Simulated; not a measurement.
# MgO: a closer look at a trial structure, part 4 of 4

The task, for MgO: compute bands, density of states and charges, tighten the relaxation, test it by its phonons, get its elastic tensor and see how the gap depends on the functional.

DFT PBE, scalar-relativistic, plane waves, PAW. The steps go on from the part before.

**8. Level of theory: PBEsol**

The input, input.yaml:

```yaml
crystal:
  lattice:
    - [0.0, 2.12687993, 2.12687993]
    - [2.12687993, 0.0, 2.12687993]
    - [2.12687993, 2.12687993, 0.0]
  atoms:
    - { symbol: Mg, position: [0.5, 0.5, 0.5] }
    - { symbol: O, position: [0.0, 0.0, 0.0] }
basis:
  ecutwfc: 420
kpoints:
  mp_grid: { grid: [10, 10, 10] }
  band_path:
    path:
      - [[0.0, 0.0, 0.0], [0.5, 0.0, 0.5], [0.625, 0.25, 0.625]]
      - [[0.375, 0.375, 0.75], [0.0, 0.0, 0.0], [0.5, 0.5, 0.5], [0.5, 0.25, 0.75], [0.5, 0.0, 0.5]]
    npoints: 14
hamiltonian:
  xc: pbesol
scf:
  occupations: { method: gaussian, width: 0.02 }
  n_extra_bands: 6
output:
  forces: true
  stress: true
  eigenvalues: true
  populations: true
  dos: { projected: true, de: 0.02, nscf_kmesh: { grid: [15, 15, 15] } }
  bader: true
  write_density: true
  write_potential: true
  elf: true
  volumetric_format: npy
```

Command:

```
> dft run input.yaml --threads 1 --pin off --max-ram 2048MiB --backend cpu --events-out ev --progress --plain --runs-dir out
```

What it wrote:

```text
Warning: RAYON_NUM_THREADS=1 ignored (pool sized by the plan → 1); use --threads N
scf.n_extra_bands = 6 over 8 filled bands (N_el = 16.0): the run solves 14 bands
Engine: dft, aarch64-unknown-linux-gnu
Pseudopotentials: kind: paw
Pseudopotential: Mg, paw, valence charge 10, recommended cutoff 420 eV (normal), Mg.paw
Pseudopotential: O, paw, valence charge 6, recommended cutoff 420 eV (normal), O.paw
Functional definition: PBEsol
  exchange = pbesol_x
  correlation = pbesol_c
Crystal: 2 atoms, lattice volume = 19.242 Å³
Basis set: ecut = 420 eV, 339 PW (Γ), exchange–correlation on 48×48×48 points (8 copies of the dense FFT grid, shifted against one another)
Bands: 14, of which v1, the nominal top of the filled ones, is band 8 counted from 1 (7 counted from 0)
Symmetry: 48 space group operations
Space group: Fm-3m (ITA 225), of the structure as read, at distance tolerance 2.7e-5 Å
k-points: 47 of 1000
Non-local potential: Mg, projectors of the file, l = 0: 3, l = 1: 2, l = 2: 1
Non-local potential: O, projectors of the file, l = 0: 2, l = 1: 2, l = 2: 1
PAW form: soft (Blöchl's): semilocal exchange-correlation on the pseudo side does not see the compensation charge
PAW frozen core: Mg, regenerated for the run's functional, and the local potential with it (the file was generated under x = pbe(κ = 0.804, μ = 0.2195149727645171), c = pbe(β = 0.06672455060314922))
PAW frozen core: O, regenerated for the run's functional, and the local potential with it (the file was generated under x = pbe(κ = 0.804, μ = 0.2195149727645171), c = pbe(β = 0.06672455060314922))
PAW one-centre angular grid: Mg, 110 points (default); XC on 64 Gauss nodes
PAW one-centre angular grid: O, 110 points (default); XC on 64 Gauss nodes
Initial density: superposition of atomic densities (neutral atoms: chi_scale 0, normalization atom), corrected by the library's trained network
Initial wavefunctions: pseudopotential atomic-orbital guess
Functional: x = pbesol(κ = 0.804, μ = 0.12345679012345678), c = pbesol(β = 0.046)
SCF iter   1: F=—  HF=-2475.873026 eV  |F-HF|=—  |Δ(HF+E_count)|=         —  Δρ=1.40e-2  dr2=3.02e-2  ethr=1.77e-3  ⟨swp⟩=6.0  Hψ=3677  notcnv=0  defer=1
preconditioner: auto → none  [insulator: Δε(μ)=4.230 eV  Ē_g=20.638 eV  σ=0.020 eV  W_gap=1.00  n_scr=8 (ndim 8)  ℏωp=23.9 eV  f_vac=0.000  D(μ)=0.00/eV (n_scr^D=0)  ε∞_Penn≈2.3]
SCF iter   2: F=—  HF=-2475.865343 eV  |F-HF|=—  |Δ(HF+E_count)|=   7.68e-3  Δρ=4.64e-3  dr2=4.03e-3  ethr=1.88e-4  ⟨swp⟩=2.0  Hψ=1217  notcnv=0  defer=51
SCF iter   3: F=—  HF=-2475.864329 eV  |F-HF|=—  |Δ(HF+E_count)|=   1.01e-3  Δρ=6.31e-4  dr2=4.01e-5  ethr=2.52e-5  ⟨swp⟩=2.1  Hψ=926  notcnv=0  defer=68
SCF iter   4: F=—  HF=-2475.864321 eV  |F-HF|=—  |Δ(HF+E_count)|=   7.90e-6  Δρ=1.28e-4  dr2=1.63e-6  ethr=2.51e-7  ⟨swp⟩=2.7  Hψ=914  notcnv=0  defer=68
iter 5 did not close the SCF: its close was put off for the readings that it lacked (scf_convergence_deferred on its scf_iter line)
SCF iter   5: F=-2475.864320 eV  HF=-2475.864320 eV  |F-HF|=1.34e-8  |Δ(HF+E_count)|=   8.75e-7  Δρ=9.87e-6  dr2=1.17e-8  ethr=1.02e-8  ⟨swp⟩=2.0  Hψ=965  notcnv=0  defer=68
SCF iter   6: F=-2475.864320 eV  HF=-2475.864320 eV  |F-HF|=8.05e-11  |Δ(HF+E_count)|=   5.61e-9  Δρ=1.91e-6  dr2=3.60e-10  ethr=7.34e-11  ⟨swp⟩=8.1  Hψ=3779  notcnv=0
SCF 1 converged in 6 iterations: F = -2475.864320 eV  dr2 = 3.60e-10
NSCF: frozen V_eff on 86 k-points
NSCF: frozen V_eff on 120 k-points
SCF converged after 6 iterations
Free energy (F): -2475.864320 eV
Harris-Foulkes:  -2475.864320 eV  (|F-HF|=8.05e-11)
Internal energy: -2475.864320 eV  (E = F + TS)
E sigma→0 (E₀):  -2475.864320 eV
Fermi energy:    9.830375 eV
--- Per-component energies (eV) ---
  E_band       = -298.197479
  E_kinetic    = 254.132056
  E_local      = -1619.540350  (includes V_loc(G=0)·N_el)
  E_nonlocal   = 143.694168
  E_hartree    = 559.248733
  E_xc         = -103.626242
  E_vxc        = -133.508827  (∫ρ·V_xc dr)
  E_paw        = -433.141740  (= ΣΔE_a)
  E_vpaw       = -61.474164  (= ΣTr[D̂ρ^β])
  E_aug_tail   = 0.002465  (compensation charges beyond the density's cutoff)
  E_ewald      = -1276.727560
  E_core_change = 0.094150  (= ΣΔE_core)
  E_smearing   = -0.000000  (= −TS)
  E_closure    = -0.000000  (closes the sum)
  Σ components = -2475.864320   (vs F -2475.864320, Δ=0.00e0)
--- Forces (eV/Å), atoms counted from 1 ---
  atom   1  Mg     0.00000000    -0.00000000     0.00000000
  atom   2  O     -0.00000000     0.00000000     0.00000000
  max |Σ_I F_I| component: 6.08e-29 eV/Å
--- Stress (GPa, compression-positive) ---
       -4.166396       0.000000      -0.000000
       -0.000000      -4.166396       0.000000
       -0.000000      -0.000000      -4.166396
  P = ⅓ Tr σ = -4.1664 GPa (-41.664 kbar)
--- Band table (eV; the first three rows and the last of 47) ---
  k-point 0: bands = ["-64.3040", "-31.2214", "-31.2214", "-31.2214", "-9.3929", "7.6530", "7.6530", "7.6530", "12.0077", "23.1616", "23.1616", "23.1616", "26.8391", "28.7892"]
  k-point 1: bands = ["-64.3033", "-31.2290", "-31.2221", "-31.2221", "-9.2875", "6.9944", "7.5875", "7.5875", "12.6454", "21.8923", "23.3891", "23.3891", "28.0113", "28.0113"]
  k-point 2: bands = ["-64.3013", "-31.2489", "-31.2242", "-31.2242", "-8.9984", "5.6887", "7.4238", "7.4238", "13.8420", "20.3673", "23.8347", "23.8347", "27.3037", "27.3037"]
  k-point 46: bands = ["-64.2937", "-31.2746", "-31.2620", "-31.2495", "-7.8503", "4.3870", "5.1785", "5.9537", "18.3597", "19.0589", "19.4663", "23.0731", "27.8869", "30.5720"]
--- Löwdin populations: 2 sites ---
  site symbol       q [e]
     0     Mg      8.4776
     1      O      7.3688
  spilling = 0.009601 (of n_electrons = 16.000000)
--- Bader charges: 2 sites ---
  site symbol  charge [e]  shift [e]
     0     Mg      1.7128     0.0040
     1      O     -1.7128     0.0040
  estimated error of the sums over rays = 1.3e-4 e
```

Wall time 8.7 s (1 thread of Arm Neoverse V2, shared host); peak memory 0.26 GiB.

Site by site:

| atom | Löwdin electrons | Bader charge (e) | Bader volume (Å³) |
| --- | --- | --- | --- |
| Mg1 | 8.48 | +1.71 | 4.7 |
| O2 | 7.37 | -1.71 | 14.6 |

The Löwdin counts miss 0.15 of the 16 electrons, which the atomic orbitals do not span, so they are no charges.

bands.tsv at the labelled points (eV, zero at the valence-band top; the bands nearest the gap):

| point | band 6 | band 7 | band 8 | band 9 |
| --- | --- | --- | --- | --- |
| Γ | 0.00 | 0.00 | 0.00 | 4.35 |
| X | -4.00 | -1.32 | -1.32 | 8.92 |
| U | -3.42 | -2.66 | -1.11 | 9.80 |
| K | -3.42 | -2.66 | -1.11 | 9.80 |
| Γ | 0.00 | 0.00 | 0.00 | 4.35 |
| L | -4.54 | -0.63 | -0.63 | 7.57 |
| W | -2.89 | -2.89 | -1.74 | 11.31 |
| X | -4.00 | -1.32 | -1.32 | 8.92 |

Highest filled and lowest empty level along the path:

```
distance (1/Å)  highest filled (eV)  lowest empty (eV)
          0.00                 0.00               4.35
          0.42                -0.29               5.87
          0.84                -0.86               8.25
          1.27                -1.26               9.09
          1.55                -1.31               8.96
          1.70                -1.28               9.20
          1.85                -1.21               9.50
          2.00                -1.11               9.80
          2.33                -0.82               9.77
          2.78                -0.38               7.79
          3.23                -0.07               5.37
          3.66                -0.01               4.45
          4.02                -0.19               5.93
          4.39                -0.46               7.26
          4.75                -0.62               7.56
          5.07                -0.68               7.97
          5.37                -0.96               9.33
          5.67                -1.47              10.79
          5.94                -1.73              11.10
          6.15                -1.62              10.20
          6.36                -1.44               9.38
          6.58                -1.32               8.94
```

States per cell in windows of 1 eV, from dos.tsv and pdos.tsv (zero at the valence-band top):

| from | to | total | Mg 3s | O 2p |
| --- | --- | --- | --- | --- |
| -4 | -3 | 1.47 | 0.18 | 1.23 |
| -3 | -2 | 0.78 | 0.04 | 0.70 |
| -2 | -1 | 1.76 | 0.02 | 1.68 |
| -1 | 0 | 1.78 | 0.00 | 1.74 |
| 0 | 1 | 0.00 | 0.00 | 0.00 |
| 1 | 2 | 0.00 | 0.00 | 0.00 |
| 2 | 3 | 0.00 | 0.00 | 0.00 |
| 3 | 4 | 0.00 | 0.00 | 0.00 |
| 4 | 5 | 0.01 | 0.00 | 0.00 |
| 5 | 6 | 0.05 | 0.03 | 0.01 |
| 6 | 7 | 0.12 | 0.06 | 0.02 |
| 7 | 8 | 0.32 | 0.15 | 0.05 |
| 8 | 9 | 0.48 | 0.19 | 0.05 |
| 9 | 10 | 0.86 | 0.23 | 0.05 |

A further 10 or so states lie below the table's range.

The maps below are laid out on this run's own conventional cell (a, b, c = 4.254, 4.254, 4.254 Å).

Density in a lattice plane of the grid's cell (edges 4.25 and 4.25 Å, at 0.000 of the third edge), which holds Mg and O.

Ten even steps from '0' (0.12 e/Å³) to '9' (31.39 e/Å³):
```
211000000025752000000011
110000000002220000000001
000000000000000000000000
000000000000000000000000
000000000000000000000000
000000000000000000000000
000000000000000000000000
220000000001110000000002
752000000011211000000025
973100000012221000000137
752000000011211000000025
220000000001110000000002
000000000000000000000000
000000000000000000000000
000000000000000000000000
000000000000000000000000
000000000000000000000000
110000000002220000000001
211000000025752000000011
221000000137973100000012
```
Columns run along the first of these edges and rows up along the second, over one cell in 24 and 20 even steps from the bottom left corner. Atoms in the plane (fractional): Mg at (0.00, 0.50), Mg at (0.50, 0.00), O at (0.00, 0.00), O at (0.50, 0.50).

ELF in the same plane.

Ten even steps from ' ' (0.04) to '@' (0.82):
```
++**%%@@@@##--  ..--==--::--==--..  --##@@@@%%**
%%@@@@@@@@##--    ::==========::    --##@@@@@@@@
@@@@@@@@##++::      ..::::::..      ::++##@@@@@@
%%%%%%**++::..                      ..::++**%%%%
--------::..  ..::--------------::..  ..::------
            ..::++**%%%%%%%%%%**++::..          
::::..      ::++##@@@@@@@@@@@@@@##++::      ..::
======::    --##@@@@@@@@%%@@@@@@@@##--    ::====
::--==--..  --##@@@@%%**++**%%@@@@##--  ..--==--
..::====..  --%%@@@@##==..==##@@@@%%--  ..====::
::--==--..  --##@@@@%%**++**%%@@@@##--  ..--==--
======::    --##@@@@@@@@%%@@@@@@@@##--    ::====
::::..      ::++##@@@@@@@@@@@@@@##++::      ..::
            ..::++**%%%%%%%%%%**++::..          
--------::..  ..::--------------::..  ..::------
%%%%%%**++::..                      ..::++**%%%%
@@@@@@@@##++::      ..::::::..      ::++##@@@@@@
%%@@@@@@@@##--    ::==========::    --##@@@@@@@@
++**%%@@@@##--  ..--==--::--==--..  --##@@@@%%**
..==##@@@@%%--  ..====::..::====..  --%%@@@@##==
```
Columns run along the first of these edges and rows up along the second, over one cell in 24 and 20 even steps from the bottom left corner. Atoms in the plane (fractional): Mg at (0.00, 0.50), Mg at (0.50, 0.00), O at (0.00, 0.00), O at (0.50, 0.50).

Both are smooth fields of the valence electrons: close to the nuclei they are not physical.

The highest ELF values outside the cores: 0.83 in the shell around O, 0.6 Å from O.

**9. The same system, input altered**

The input, input.yaml:

```yaml
crystal:
  lattice:
    - [0.0, 2.12687993, 2.12687993]
    - [2.12687993, 0.0, 2.12687993]
    - [2.12687993, 2.12687993, 0.0]
  atoms:
    - { symbol: Mg, position: [0.5, 0.5, 0.5] }
    - { symbol: O, position: [0.0, 0.0, 0.0] }
basis:
  ecutwfc: 420
kpoints:
  mp_grid: { grid: [10, 10, 10] }
hamiltonian:
  xc: pbesol
  pseudopotentials: { kind: nc }
scf:
  occupations: { method: gaussian, width: 0.02 }
  max_iter: 60
output:
  forces: true
  eigenvalues: true
  stress: true
magnetization:
  spin_polarized: true
  spin_orbit: true
```

Command:

```
> dft run input.yaml --threads 1 --pin off --max-ram 2048MiB --backend cpu --events-out ev --progress --plain --runs-dir out
```

What it wrote:

```text
Error: 2 input errors — fix all and re-run
  1. inconsistent input (magnetization.spin_orbit, magnetization.noncollinear): true requires noncollinear: true — spin–orbit coupling acts on 2-spinor wavefunctions; set both flags
  2. inconsistent input (magnetization.spin_orbit, hamiltonian.pseudopotentials.kind): true requires a fully-relativistic hamiltonian.pseudopotentials.kind (nc_fr or paw_fr), or kind: all_electron without datasets and paw, which then solves Dirac's equation on LAPW. paw_fr resolves this project's PAW files (source: dft) by j as it reads them
```

It took 0.02 s on 1 thread of Arm Neoverse V2, shared host; peak memory 0.031 GiB.

**10. Reading the log**

Nothing was computed: the input was turned down at the start. The line that matters: «2 input errors — fix all and re-run 1. inconsistent input (magnetization.spin_orbit, magnetization.noncollinear): true requires noncollinear: true — spin–orbit coupling acts on 2-spinor wavefunctions; set both flags»

Look at the input: magnetization.spin_orbit is true. Spin-orbit coupling was asked of a set-up that can't carry it.

Fix: delete magnetization.spin_orbit (the default then holds).

**11. Comparison of the levels of theory**

| level | gap (eV) | pressure (GPa) | CPU time | against the first |
| --- | --- | --- | --- | --- |
| PBE | 4.46 | 0.0 | 8.7 s | × 1 |
| PBEsol | 4.35 | -4.2 | 8.7 s | × 1 |

All at the geometry relaxed with the first.

**12. Summary of results**

This closing draws on all 4 parts.

| quantity | value |
| --- | --- |
| gap | 4.46 eV, direct on the path |
| Bader charges | Mg +1.72, O -1.72 e |
| highest frequency on the q mesh (Γ without the LO field) | 647 cm⁻¹ |
| zero-point energy | 70.0 meV/atom |
| S and C_V at 300 K | 1.77 and 2.28 k_B/atom |
| C11, C12, C44 (relaxed-ion) | 267, 90, 141 GPa |
| B, G, E (Hill) (relaxed-ion) | 149, 117, 278 GPa |
| Poisson ratio (relaxed-ion) | 0.19 |
| Debye temperature | 896 K |
| gap (PBEsol) | 4.35 eV, direct on the path |
| Bader charges (PBEsol) | Mg +1.71, O -1.71 e |

**Reading.** The gap is 4.46 eV, with the valence top at Γ and the conduction bottom at Γ on the path. Of the projected weight, the top eV of the valence band is O 2p (100 %), and the lowest eV of the conduction band Mg 3s (56 %) and O 2s (34 %). Measured gap of MgO: 7.83 eV (quoted in “Electronic structure of alkaline earth and post-transition metal oxides”, 2009, arxiv:0908.1581). This calculation gives 4.46 eV (-3.37 eV). It is a Kohn-Sham gap, without temperature or zero-point motion. Semilocal functionals usually fall short of measured gaps. By Bader's charges (1.7 e at most) the bonding is largely ionic. ELF agrees: its highest values form a closed shell around O. No mode on the 4×4×4 mesh is imaginary. At 300 K the heat capacity has reached 76 % of the Dulong–Petit value. The tensor is positive definite (least eigenvalue 141 GPa), so the crystal resists every homogeneous strain. B/G = 1.27 lies under 1.75, which by Pugh's rule of thumb suggests brittle behaviour; Young's modulus ranges from about 222 to 322 GPa with direction. The gap runs from 4.35 eV with PBEsol to 4.46 eV with PBE. A measured lattice constant a of MgO is 4.21322 Å (powder; “Study on Pyrolysis Characteristics of Phosphate Tailings under H2O Atmosphere”, 2024, pmc:11084758); the calculated 4.254 Å misses it by +1.0 %. 4 values of this kind are on record (4.2118 to 4.21322 Å); this one was drawn at random among those near their median, those with a stated uncertainty first. That is the cell relaxed with PBE. The calculation is for a static lattice.
